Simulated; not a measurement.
**InH2+ (triplet): correlated methods under varied settings at angle H2–In1–H3 = 125.9°**

Aim: run InH2+ (triplet) at one geometry under a spread of methods and options, and see what each costs and gives.

The runs use an electronic-structure code, Gaussian basis; the settings change from run to run.

13 further runs of the same task are left out: 11 that didn't finish, 2 set aside as unsound or not needed.

## (1) The geometry

The geometry derives from a PBE0/def2-TZVP stationary point (not a proven minimum). One angle is set to the value named; bond lengths are kept. No spin-orbit coupling is included. Elements past krypton take def2 core potentials.

3 atoms, charge 1, spin multiplicity 3.

Atoms are counted from 1 here; the program's logs count them from 0.

Bond lengths: In1–H2 1.966 Å, In1–H3 1.966 Å. Angles: H2–In1–H3 125.9°.

## (2) CASCI(2,5)/def2-SVP

in.yaml reads:

```yaml
crystal:
  periodic: [false, false, false]
  atoms:
    - {symbol: In, position_ang: [0.000000, 0.000000, -0.015429]}
    - {symbol: H, position_ang: [0.000000, 1.751252, 0.878804]}
    - {symbol: H, position_ang: [0.000000, -1.751252, 0.878804]}
basis:
  gaussian: {orbitals: def2-SVP}
total_charge: 1
magnetization: {spin_polarized: false, initial_magnetization: 2}
correlation: {active_space: {window: {electrons: 2, orbitals: 5}, fixed_orbitals: true, states: [{multiplicity: 3, weights: [0.5, 1]}]}}
```

Launch:

```bash
$ dft run in.yaml --threads 1 --pin off --events-out ev --progress --plain --max-ram 2393MiB
```

What it wrote:

```text
Functional definition: HF
  name "HF"
  cite "Fock, Z. Phys. 61, 126 (1930) doi:10.1007/BF01340294"
  parent pbe
  exchange = exact_x
  correlation = 0
764 factors; integrals over basis functions are off by at most 9.5e-8 eV
mean field evaluation 1: about -5169.0076 eV, gradient 4.7e0 eV
mean field evaluation 2: about -5169.0211 eV, gradient 4.7e0 eV
mean field evaluation 4: about -5169.4013 eV, gradient 8.8e-1 eV
mean field evaluation 8: about -5169.4605 eV, gradient 1.5e-1 eV
mean field -5169.46075155 eV, -189.9741786331 hartree, gradient 2.0e-6 eV, S^2 2.000000; 0 other end points of the search recorded, 0 dependent functions left out
reference -5169.46075155 eV, -189.9741786331 hartree; 12, 10 occupied and 24, 26 virtual orbitals, 764 factors
state -5169.46133962 eV, -189.9742002443 hartree
state -5164.52120724 eV, -189.7926537279 hartree
Total energy: -5166.16791803 eV, -189.8531692334 hartree
```

Wall time 3.3 s (1 thread of Intel Xeon at 2.50GHz, shared host).

From the report: 8 determinants; active occupations (of the averaged states) 1.00, 0.67, 0.33, 0.00, 0.00.

## (3) CCSD on UHF/def2-TZVP

in.yaml reads:

```yaml
crystal:
  periodic: [false, false, false]
  atoms:
    - {symbol: In, position_ang: [0.000000, 0.000000, -0.015429]}
    - {symbol: H, position_ang: [0.000000, 1.751252, 0.878804]}
    - {symbol: H, position_ang: [0.000000, -1.751252, 0.878804]}
basis:
  gaussian: {orbitals: def2-TZVP}
total_charge: 1
magnetization: {spin_polarized: true, initial_magnetization: 2}
correlation: {method: ccsd, electrons: outside_noble_gas}
accuracy: high
```

Same command.

What it wrote, cut to the lines that bear on the results:

```text
Functional definition: HF
  name "HF"
  cite "Fock, Z. Phys. 61, 126 (1930) doi:10.1007/BF01340294"
  parent pbe
[...]
1152 factors; integrals over basis functions are off by at most 2.8e-9 eV
[...]
mean field -5170.08358879 eV, -189.9970674796 hartree, gradient 1.4e-8 eV, S^2 2.107903; 1 other end points of the search recorded, 0 dependent functions left out
determinant -5170.08358879 eV, -189.9970674796 hartree, with singles and doubles -5171.35069398 eV, -190.0436327365 hartree
determinant -5166.86053828 eV, -189.8786225578 hartree, with singles and doubles -5168.63951312 eV, -189.9439986775 hartree
9 core orbitals not correlated: weight in the atoms' cores, before any rotation towards them, 0.995 or more for the frozen orbitals, at most 0.005 for the correlated occupied ones
reference -5170.08358879 eV, -189.9970674796 hartree; 3, 1 occupied and 50, 52 virtual orbitals, 1152 factors
second order -0.79955299 eV of doubles, -0.00000000 eV of singles
cycle   1  -1.23147048 eV  change   -1.1e-1 eV  update   2.1e-2
[...]
cycle  23  -1.24918894 eV  change   2.1e-10 eV  update  1.2e-10
Total energy: -5171.33277774 eV, -190.0429743265 hartree
```

It took 20 s on 1 thread of Intel Xeon at 2.50GHz, shared host; peak memory 0.29 GiB.

From the report: ⟨S²⟩ of the determinant 2.108 (pure triplet: 2.00); correlation -1.2492 eV; T1 0.035; largest double amplitude 0.11.

## (4) BCCD(T) on ROHF/def2-SVP

in.yaml reads:

```yaml
crystal:
  periodic: [false, false, false]
  atoms:
    - {symbol: In, position_ang: [0.000000, 0.000000, -0.015429]}
    - {symbol: H, position_ang: [0.000000, 1.751252, 0.878804]}
    - {symbol: H, position_ang: [0.000000, -1.751252, 0.878804]}
basis:
  gaussian: {orbitals: def2-SVP, point_charges: [{charge: -0.50, position_ang: [3.268, 0.865, 0.545]}]}
total_charge: 1
magnetization: {spin_polarized: false, initial_magnetization: 2}
correlation: {method: bccd_t, electrons: all, diis_vectors: 1}
```

Launched as before.

What it wrote, cut to the lines that bear on the results:

```text
Functional definition: HF
  name "HF"
  cite "Fock, Z. Phys. 61, 126 (1930) doi:10.1007/BF01340294"
  parent pbe
[...]
441 factors; integrals over basis functions are off by at most 5.6e-4 eV
[...]
mean field -5171.63467634 eV, -190.0540688956 hartree, gradient 2.2e-6 eV, S^2 2.000000; 1 other end points of the search recorded, 0 dependent functions left out
determinant -5171.63467634 eV, -190.0540688956 hartree, with singles and doubles -5174.35266848 eV, -190.1539532643 hartree
determinant -5168.17856931 eV, -189.9270593048 hartree, with singles and doubles -5171.42644844 eV, -190.0464166616 hartree
reference -5171.63467634 eV, -190.0540688956 hartree; 12, 10 occupied and 24, 26 virtual orbitals, 441 factors
second order -1.99116809 eV of doubles, -0.18450955 eV of singles
cycle   1  -2.72092150 eV  change   -3.3e-1 eV  update   2.5e-2
[...]
cycle  12  -2.71352964 eV  change   -1.3e-5 eV  update   1.2e-5
perturbative correction -0.08252644 eV, -0.0030327906 hartree
Total energy: -5174.43073241 eV, -190.1568220611 hartree
```

Wall time 13 s (1 thread of Intel Xeon at 2.50GHz, shared host).

From the report: correlation -2.7961 eV; largest double amplitude 0.11.

## (5) CCSD(T)/def2-mTZVP

in.yaml reads:

```yaml
crystal:
  periodic: [false, false, false]
  atoms:
    - {symbol: In, position_ang: [0.000000, 0.000000, -0.015429]}
    - {symbol: H, position_ang: [0.000000, 1.751252, 0.878804]}
    - {symbol: H, position_ang: [0.000000, -1.751252, 0.878804]}
basis:
  gaussian: {orbitals: def2-mTZVP, point_charges: [{charge: 1.00, position_ang: [4.028, 0.042, -0.083]}]}
total_charge: 1
magnetization: {spin_polarized: true, initial_magnetization: 2}
hamiltonian: {xc: {name: PBE0}}
correlation: {method: ccsd_t, electrons: all}
scf: {omitted_lower_state_checks: [cluster_reference]}
output: {forces: true}
```

Launched as before.

What it wrote, cut to the lines that bear on the results:

```text
Functional definition: PBE0
  name "PBE0"
  cite "Adamo & Barone, J. Chem. Phys. 110, 6158 (1999) doi:10.1063/1.478522"
  cite "Perdew, Burke & Ernzerhof, Phys. Rev. Lett. 77, 3865 (1996) doi:10.1103/PhysRevLett.77.3865"
  parent pbe
[...]
509 factors; integrals over basis functions are off by at most 1.4e-4 eV
[...]
mean field -5191.40525064 eV, -190.7806241002 hartree, gradient 1.3e-6 eV, S^2 2.025484; 0 other end points of the search recorded, 0 dependent functions left out
reference -5166.19703175 eV, -189.8542391427 hartree; 12, 10 occupied and 30, 32 virtual orbitals, 509 factors
second order -3.46434508 eV of doubles, -0.23469709 eV of singles
cycle   1  -3.68133503 eV  change    1.7e-2 eV  update   6.5e-2
[...]
cycle  15  -3.91147763 eV  change    4.4e-8 eV  update   7.7e-7
perturbative correction -0.12443656 eV, -0.0045729592 hartree
[...]
Total energy: -5170.23294594 eV, -190.0025562534 hartree
Atom 0 at     0.000000     0.000000    -0.015429 Å, force    -0.419660    -0.003425    -1.384196 eV/Å
Atom 1 at     0.000000     1.751252     0.878804 Å, force    -0.146578     0.475009     0.730375 eV/Å
Atom 2 at     0.000000    -1.751252     0.878804 Å, force    -0.146042    -0.478778     0.730733 eV/Å
Dipole moment:    -0.303911    -0.004142     0.225718 e Å
Checks for a lower state left out: cluster_reference
```

Wall time 40 s (1 thread of Intel Xeon at 2.50GHz, shared host).

From the report: ⟨S²⟩ of the determinant 2.025 (pure triplet: 2.00); correlation -4.0359 eV; T1 0.011; largest double amplitude 0.10. The orbitals are Kohn-Sham ones, so correlation energy and T1 don't compare with those on Hartree-Fock orbitals.

## (6) All runs side by side

| level | correlated | functions | energy (eV) | time |
| --- | --- | --- | --- | --- |
| CASCI(2,5)/def2-SVP (mean of several states) |  | 36 | -5166.1679 | 3.3 s |
| CCSD on UHF/def2-TZVP | outside noble gas | 62 | -5171.3328 | 20 s |
| BCCD(T) on ROHF/def2-SVP (beside a point charge) | all | 36 | -5174.4307 | 13 s |
| CCSD(T)/def2-mTZVP (beside a point charge, on PBE0 orbitals) | all | 42 | -5170.2329 | 40 s |

## (7) What came out

| quantity | value |
| --- | --- |
| runs | 4 |
| quickest | CASCI(2,5)/def2-SVP (mean of several states), 3.3 s |
| slowest | CCSD(T)/def2-mTZVP (beside a point charge, on PBE0 orbitals), 40 s |

Total energies in different bases, with other cores or another treatment of relativity can't be set against each other. CCSD(T)/def2-mTZVP (beside a point charge, on PBE0 orbitals) took 12 times as long as CASCI(2,5)/def2-SVP (mean of several states); the jobs differ in more than the method.
